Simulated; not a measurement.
# YbCu4Au (F-43m): which magnetic order lies lowest, part 2 of 3

Which of a few magnetic orders of YbCu4Au (F-43m) is lowest at one geometry?

DFT PBE+U (U_eff = 6 eV on Yb 4f), scalar-relativistic, plane waves, PAW.

### 7 Antiferromagnetic, propagation vector (1, 0, 0)

input.yaml

```yaml
crystal:
  lattice:
    - [0.0, 3.5880190293, -3.5880190293]
    - [0.0, 3.5880190293, 3.5880190293]
    - [7.1760380586, 0.0, 0.0]
  atoms:
    - { symbol: Yb, position: [0.0, 0.0, 0.0], spin: 1.0 }
    - { symbol: Cu, position: [0.0, 0.7512210965, 0.3756105482], spin: 1.0 }
    - { symbol: Cu, position: [0.0, 1.2487789036, 0.3756105482], spin: 1.0 }
    - { symbol: Cu, position: [0.2487789036, 1.0, 0.6243894518], spin: 1.0 }
    - { symbol: Cu, position: [-0.2487789036, 1.0, 0.6243894518], spin: 1.0 }
    - { symbol: Au, position: [0.0, 1.5, 0.75] }
    - { symbol: Yb, position: [0.5, 0.5, 0.5], spin: -1.0 }
    - { symbol: Cu, position: [0.5, 1.2512210965, 0.8756105482], spin: -1.0 }
    - { symbol: Cu, position: [0.5, 1.7487789036, 0.8756105482], spin: -1.0 }
    - { symbol: Cu, position: [0.7487789036, 1.5, 1.1243894518], spin: -1.0 }
    - { symbol: Cu, position: [0.2512210964, 1.5, 1.1243894518], spin: -1.0 }
    - { symbol: Au, position: [0.5, 2.0, 1.25] }
basis:
  ecutwfc: 420
  ecutrho_ratio: 4
kpoints:
  mp_grid: { grid: [6, 6, 4] }
hamiltonian:
  xc: pbe
  hubbard: { sites: [{ species: Yb, l: f, u_eff: 6.0 }] }
scf:
  occupations: { method: gaussian, width: 0.05 }
  lower_state_search: "off"
output:
  forces: true
  stress: true
  eigenvalues: true
  populations: true
  hubbard: { sites: [{ species: Yb, l: f }] }
magnetization:
  spin_polarized: true
checkpoint:
  read: start.run
  write: ck
  compress: false
  write_wavefunctions: false
  write_every: 100000
```

start.run holds the state that an earlier run reached from these same starting moments.

Launch:

```console
$ dft run input.yaml --threads 4 --pin off --max-ram 10240MiB --backend cpu --events-out ev --progress --plain --runs-dir out
```

Standard output, cut to the lines that bear on the results:

```text
Warning: RAYON_NUM_THREADS=4 ignored (pool sized by the plan → 4); use --threads N
Yb: projections on atomic orbitals take those of the free atom [Kr 4d10] 4f14 5s2 5p6 5d0 6s2, of charge +0.00 (hamiltonian.pseudopotentials.projection_atoms); the dataset's partial waves leave at most 1.5e-4 of an orbital's norm unspanned inside its sphere
Cu: projections on atomic orbitals take those of the free atom [Ne] 3s2 3p6 3d10 4s1, of charge +0.00 (hamiltonian.pseudopotentials.projection_atoms); the dataset's partial waves leave at most 2.0e-6 of an orbital's norm unspanned inside its sphere
[...]
WARN: the starting moments were not kept: the SCF closed with an absolute magnetisation of 2.9e-7 μB, where they sum to 10 μB in size (10 sites). That is at most 0.1 of that sum. Measured as dr2_m measures the in/out step, that magnetisation stands 1.5e-15 eV from none, at or under the [...]
  Yb6 f_4F: site group Td (-43m); on the run's cell D2d (-42m)
  Yb6 f_4F up     Tr n = 6.9589  λ = 0.994 0.994 0.994 0.994 0.994 0.994 0.995  [3× yz2 0.30 (T1 0.93) T1(0.93)/E(0.67) | 3× y(3x2-y2) 0.30 (T2 0.93) T2(0.93)/E(0.67) | xyz 1.00 (A1 1.00) A1(1.00)/A1(1.00)]
  Yb6 f_4F dn     Tr n = 6.9589  λ = 0.994 0.994 0.994 0.994 0.994 0.994 0.995  [3× yz2 0.30 (T1 0.93) T1(0.93)/E(0.67) | 3× y(3x2-y2) 0.30 (T2 0.93) T2(0.93)/E(0.67) | xyz 1.00 (A1 1.00) A1(1.00)/A1(1.00)]
  Tr n, λ and their labels are of the run-group-symmetrised matrices; stabiliser: 32 of 32 elements of G0×{1,Θ} (closed), max defect 1.2e-6 at τ = 3.5e-5
```

Wall time 39 s (4 threads of Intel Xeon 6975P-C (Granite Rapids), shared host); peak memory 1.9 GiB.

Result: volume 15.397 Å³/atom, pressure -0.03 GPa, a metal on this mesh, no moment left.

In this order, neighbours among magnetic atoms: 3.2 of 4.8 parallel, 1.6 of 4.8 parallel (shell by shell, nearest first).

### 8 Coarse mesh, to find the state of the open shells

input.yaml

```yaml
crystal:
  lattice:
    - [0.0, 3.5880190293, -3.5880190293]
    - [0.0, 3.5880190293, 3.5880190293]
    - [7.1760380586, 0.0, 0.0]
  atoms:
    - { symbol: Yb, position: [0.0, 0.0, 0.0], spin: 1.0 }
    - { symbol: Cu, position: [0.0, 0.7512210965, 0.3756105482], spin: -1.0 }
    - { symbol: Cu, position: [0.0, 1.2487789036, 0.3756105482], spin: -1.0 }
    - { symbol: Cu, position: [0.2487789036, 1.0, 0.6243894518], spin: -1.0 }
    - { symbol: Cu, position: [-0.2487789036, 1.0, 0.6243894518], spin: -1.0 }
    - { symbol: Au, position: [0.0, 1.5, 0.75] }
    - { symbol: Yb, position: [0.5, 0.5, 0.5], spin: -1.0 }
    - { symbol: Cu, position: [0.5, 1.2512210965, 0.8756105482], spin: 1.0 }
    - { symbol: Cu, position: [0.5, 1.7487789036, 0.8756105482], spin: 1.0 }
    - { symbol: Cu, position: [0.7487789036, 1.5, 1.1243894518], spin: 1.0 }
    - { symbol: Cu, position: [0.2512210964, 1.5, 1.1243894518], spin: 1.0 }
    - { symbol: Au, position: [0.5, 2.0, 1.25] }
basis:
  ecutwfc: 420
  ecutrho_ratio: 4
kpoints:
  mp_grid: { grid: [3, 3, 2] }
hamiltonian:
  xc: pbe
  hubbard: { sites: [{ species: Yb, l: f, u_eff: 6.0 }] }
scf:
  occupations: { method: gaussian, width: 0.05 }
output:
  forces: true
  stress: true
  eigenvalues: true
  populations: true
  hubbard: { sites: [{ species: Yb, l: f }] }
magnetization:
  spin_polarized: true
```

Launch:

```console
$ dft run input.yaml --threads 4 --pin off --max-ram 10240MiB --backend cpu --events-out ev --progress --plain --runs-dir out
```

Standard output, cut to the lines that bear on the results:

```text
Warning: RAYON_NUM_THREADS=4 ignored (pool sized by the plan → 4); use --threads N
Yb: projections on atomic orbitals take those of the free atom [Kr 4d10] 4f14 5s2 5p6 5d0 6s2, of charge +0.00 (hamiltonian.pseudopotentials.projection_atoms); the dataset's partial waves leave at most 1.5e-4 of an orbital's norm unspanned inside its sphere
Cu: projections on atomic orbitals take those of the free atom [Ne] 3s2 3p6 3d10 4s1, of charge +0.00 (hamiltonian.pseudopotentials.projection_atoms); the dataset's partial waves leave at most 2.0e-6 of an orbital's norm unspanned inside its sphere
[...]
WARN: the starting moments were not kept: the SCF closed with an absolute magnetisation of 2.6e-4 μB, where they sum to 8 μB in size (8 sites). That is at most 0.1 of that sum. Measured as dr2_m measures the in/out step, that magnetisation stands 3.1e-9 eV from none, at or under the [...]
  Yb6 f_4F: site group Td (-43m); on the run's cell D2d (-42m)
  Yb6 f_4F up     Tr n = 6.9598  λ = 0.993 0.993 0.994 0.994 0.994 0.995 0.996  [2× yz2 0.49 (T1 0.72) T1(0.72)/E(1.00) | 3× y(3x2-y2) 0.33 (T1 0.52) T1(0.52)/E(0.67) | x(x2-3y2) 0.63 (T2 1.00) T2(1.00)/B2(1.00) | xyz 1.00 (A1 1.00) A1(1.00)/A1(1.00)]
  Yb6 f_4F dn     Tr n = 6.9598  λ = 0.993 0.993 0.994 0.994 0.994 0.995 0.996  [2× yz2 0.49 (T1 0.72) T1(0.72)/E(1.00) | 3× y(3x2-y2) 0.33 (T1 0.52) T1(0.52)/E(0.67) | x(x2-3y2) 0.63 (T2 1.00) T2(1.00)/B2(1.00) | xyz 1.00 (A1 1.00) A1(1.00)/A1(1.00)]
  Tr n, λ and their labels are of the run-group-symmetrised matrices; stabiliser: 32 of 32 elements of G0×{1,Θ} (closed), max defect 4.7e-6 at τ = 8.2e-5
```

Run time: 73 s. Hardware: 4 threads of Intel Xeon 6975P-C (Granite Rapids), shared host; peak memory 1.1 GiB.

Read off: volume 15.397 Å³/atom, pressure 0.07 GPa, a metal on this mesh, no moment left.

### 9 Antiferromagnetic, propagation vector (1, 0, 0)

Changes to input.yaml since step 8:

```diff
@@ -22,3 +22,3 @@
 kpoints:
-  mp_grid: { grid: [3, 3, 2] }
+  mp_grid: { grid: [6, 6, 4] }
 hamiltonian:
@@ -28,2 +28,3 @@
   occupations: { method: gaussian, width: 0.05 }
+  lower_state_search: "off"
 output:
@@ -36 +37,7 @@
   spin_polarized: true
+checkpoint:
+  read: start.run
+  write: ck
+  compress: false
+  write_wavefunctions: false
+  write_every: 100000
```

start.run holds the state that an earlier run reached from these same starting moments.

Launch:

```console
$ dft run input.yaml --threads 4 --pin off --max-ram 10240MiB --backend cpu --events-out ev --progress --plain --runs-dir out
```

Standard output, cut to the lines that bear on the results:

```text
Warning: RAYON_NUM_THREADS=4 ignored (pool sized by the plan → 4); use --threads N
Yb: projections on atomic orbitals take those of the free atom [Kr 4d10] 4f14 5s2 5p6 5d0 6s2, of charge +0.00 (hamiltonian.pseudopotentials.projection_atoms); the dataset's partial waves leave at most 1.5e-4 of an orbital's norm unspanned inside its sphere
Cu: projections on atomic orbitals take those of the free atom [Ne] 3s2 3p6 3d10 4s1, of charge +0.00 (hamiltonian.pseudopotentials.projection_atoms); the dataset's partial waves leave at most 2.0e-6 of an orbital's norm unspanned inside its sphere
[...]
WARN: the starting moments were not kept: the SCF closed with an absolute magnetisation of 6.9e-7 μB, where they sum to 10 μB in size (10 sites). That is at most 0.1 of that sum. Measured as dr2_m measures the in/out step, that magnetisation stands 3.3e-14 eV from none, at or under the [...]
  Yb0 f_4F up     Tr n = 6.9589  λ = 0.994 0.994 0.994 0.994 0.994 0.994 0.995  [7× z3 0.14 (T1 0.43) T1(0.43)/E(0.57)]
  Yb0 f_4F dn     Tr n = 6.9589  λ = 0.994 0.994 0.994 0.994 0.994 0.994 0.995  [7× z3 0.14 (T1 0.43) T1(0.43)/E(0.57)]
  Yb6 f_4F: site group Td (-43m); on the run's cell D2d (-42m)
  Yb6 f_4F up     Tr n = 6.9589  λ = 0.994 0.994 0.994 0.994 0.994 0.994 0.995  [7× z3 0.14 (T1 0.43) T1(0.43)/E(0.57)]
  Yb6 f_4F dn     Tr n = 6.9589  λ = 0.994 0.994 0.994 0.994 0.994 0.994 0.995  [7× z3 0.14 (T1 0.43) T1(0.43)/E(0.57)]
  Tr n, λ and their labels are of the run-group-symmetrised matrices; stabiliser: 32 of 32 elements of G0×{1,Θ} (closed), max defect 5.5e-6 at τ = 1.6e-4
```

Run time: 40 s. Hardware: 4 threads of Intel Xeon 6975P-C (Granite Rapids), shared host; peak memory 1.9 GiB.

In short: volume 15.397 Å³/atom, pressure -0.03 GPa, metallic, no moment left.

In this order, neighbours among magnetic atoms: 3.2 of 4.8 parallel, 3.2 of 4.8 parallel (shell by shell, nearest first).

### 10 Coarse mesh, to find the state of the open shells

input.yaml

```yaml
crystal:
  lattice:
    - [-3.5880190293, -3.5880190293, 7.1760380586]
    - [-7.1760380586, -3.5880190293, 3.5880190293]
    - [-3.5880190293, -7.1760380586, 3.5880190293]
  atoms:
    - { symbol: Yb, position: [0.0, 0.0, 0.0], spin: 1.0 }
    - { symbol: Cu, position: [0.9390263706, -0.5634158223, -0.5634158223], spin: 1.0 }
    - { symbol: Cu, position: [1.4365841777, -0.5634158223, -1.0609736294], spin: 1.0 }
    - { symbol: Cu, position: [1.1878052741, -0.8121947259, -0.8121947259], spin: 1.0 }
    - { symbol: Cu, position: [1.4365841777, -1.0609736294, -0.5634158223], spin: 1.0 }
    - { symbol: Au, position: [1.875, -1.125, -1.125] }
    - { symbol: Yb, position: [0.5, 0.5, 0.5], spin: 1.0 }
    - { symbol: Cu, position: [1.4390263706, -0.0634158223, -0.0634158223], spin: 1.0 }
    - { symbol: Cu, position: [1.9365841777, -0.0634158223, -0.5609736294], spin: 1.0 }
    - { symbol: Cu, position: [1.6878052741, -0.3121947259, -0.3121947259], spin: 1.0 }
    - { symbol: Cu, position: [1.9365841777, -0.5609736294, -0.0634158223], spin: 1.0 }
    - { symbol: Au, position: [2.375, -0.625, -0.625] }
basis:
  ecutwfc: 420
  ecutrho_ratio: 4
kpoints:
  mp_grid: { grid: [3, 3, 3] }
hamiltonian:
  xc: pbe
  hubbard: { sites: [{ species: Yb, l: f, u_eff: 6.0 }] }
scf:
  occupations: { method: gaussian, width: 0.05 }
output:
  forces: true
  stress: true
  eigenvalues: true
  populations: true
  hubbard: { sites: [{ species: Yb, l: f }] }
magnetization:
  spin_polarized: true
```

Launch:

```console
$ dft run input.yaml --threads 4 --pin off --max-ram 10240MiB --backend cpu --events-out ev --progress --plain --runs-dir out
```

Standard output, cut to the lines that bear on the results:

```text
Warning: RAYON_NUM_THREADS=4 ignored (pool sized by the plan → 4); use --threads N
[...]
Yb: projections on atomic orbitals take those of the free atom [Kr 4d10] 4f14 5s2 5p6 5d0 6s2, of charge +0.00 (hamiltonian.pseudopotentials.projection_atoms); the dataset's partial waves leave at most 1.5e-4 of an orbital's norm unspanned inside its sphere
Cu: projections on atomic orbitals take those of the free atom [Ne] 3s2 3p6 3d10 4s1, of charge +0.00 (hamiltonian.pseudopotentials.projection_atoms); the dataset's partial waves leave at most 2.0e-6 of an orbital's norm unspanned inside its sphere
[...]
WARN: the starting moments were not kept: the SCF closed with an absolute magnetisation of 6.4e-4 μB, where they sum to 8 μB in size (8 sites). That is at most 0.1 of that sum. Measured as dr2_m measures the in/out step, that magnetisation stands 1.2e-8 eV from none, at or under the [...]
  Yb6 f_4F: site group Td (-43m); on the run's cell C3v (3m)
  Yb6 f_4F up     Tr n = 6.9534  λ = 0.993 0.993 0.993 0.993 0.994 0.994 0.994  [3× z3 0.33 (T2 1.00) T2(1.00)/E(0.67) | xyz 1.00 (A1 1.00) A1(1.00)/A1(1.00) | z(x2-y2) 0.33 (T1 1.00) T1(1.00)/A2(1.00) | 2× z(x2-y2) 0.33 (T1 1.00) T1(1.00)/E(1.00)]
  Yb6 f_4F dn     Tr n = 6.9533  λ = 0.993 0.993 0.993 0.993 0.994 0.994 0.994  [3× z3 0.33 (T2 1.00) T2(1.00)/E(0.67) | xyz 1.00 (A1 1.00) A1(1.00)/A1(1.00) | z(x2-y2) 0.33 (T1 1.00) T1(1.00)/A2(1.00) | 2× z(x2-y2) 0.33 (T1 1.00) T1(1.00)/E(1.00)]
  Tr n, λ and their labels are of the run-group-symmetrised matrices; stabiliser: 24 of 24 elements of G0×{1,Θ} (closed), max defect 3.8e-6 at τ = 3.1e-5
```

Run time: 79 s. Hardware: 4 threads of Intel Xeon 6975P-C (Granite Rapids), shared host; peak memory 1.1 GiB.

Result: volume 15.397 Å³/atom, pressure 0.37 GPa, a metal on this mesh, no moment left.

### 11 Ferromagnetic, larger cell

Changes to input.yaml since step 10:

```diff
@@ -22,3 +22,3 @@
 kpoints:
-  mp_grid: { grid: [3, 3, 3] }
+  mp_grid: { grid: [8, 8, 8] }
 hamiltonian:
@@ -28,2 +28,3 @@
   occupations: { method: gaussian, width: 0.05 }
+  lower_state_search: "off"
 output:
@@ -36 +37,7 @@
   spin_polarized: true
+checkpoint:
+  read: start.run
+  write: ck
+  compress: false
+  write_wavefunctions: false
+  write_every: 100000
```

start.run holds the state that an earlier run reached from these same starting moments.

Launch:

```console
$ dft run input.yaml --threads 4 --pin off --max-ram 10240MiB --backend cpu --events-out ev --progress --plain --runs-dir out
```

Standard output, cut to the lines that bear on the results:

```text
Warning: RAYON_NUM_THREADS=4 ignored (pool sized by the plan → 4); use --threads N
[...]
Yb: projections on atomic orbitals take those of the free atom [Kr 4d10] 4f14 5s2 5p6 5d0 6s2, of charge +0.00 (hamiltonian.pseudopotentials.projection_atoms); the dataset's partial waves leave at most 1.5e-4 of an orbital's norm unspanned inside its sphere
Cu: projections on atomic orbitals take those of the free atom [Ne] 3s2 3p6 3d10 4s1, of charge +0.00 (hamiltonian.pseudopotentials.projection_atoms); the dataset's partial waves leave at most 2.0e-6 of an orbital's norm unspanned inside its sphere
[...]
WARN: the starting moments were not kept: the SCF closed with an absolute magnetisation of 6.0e-7 μB, where they sum to 10 μB in size (10 sites). That is at most 0.1 of that sum. Measured as dr2_m measures the in/out step, that magnetisation stands 1.9e-14 eV from none, at or under the [...]
  Yb0 f_4F up     Tr n = 6.9585  λ = 0.994 0.994 0.994 0.994 0.994 0.994 0.994  [7× z3 0.14 (T1 0.43) T1(0.43)/E(0.57)]
  Yb0 f_4F dn     Tr n = 6.9585  λ = 0.994 0.994 0.994 0.994 0.994 0.994 0.994  [7× z3 0.14 (T1 0.43) T1(0.43)/E(0.57)]
  Yb6 f_4F: site group Td (-43m); on the run's cell C3v (3m)
  Yb6 f_4F up     Tr n = 6.9585  λ = 0.994 0.994 0.994 0.994 0.994 0.994 0.994  [7× z3 0.14 (T1 0.43) T1(0.43)/E(0.57)]
  Yb6 f_4F dn     Tr n = 6.9585  λ = 0.994 0.994 0.994 0.994 0.994 0.994 0.994  [7× z3 0.14 (T1 0.43) T1(0.43)/E(0.57)]
  Tr n, λ and their labels are of the run-group-symmetrised matrices; stabiliser: 24 of 24 elements of G0×{1,Θ} (closed), max defect 1.7e-9 at τ = 2.7e-4
```

It took 81 s on 4 threads of Intel Xeon 6975P-C (Granite Rapids), shared host; peak memory 3.1 GiB.

In short: volume 15.397 Å³/atom, pressure -0.03 GPa, no gap, no moment left.

[end of part 2 of 3]
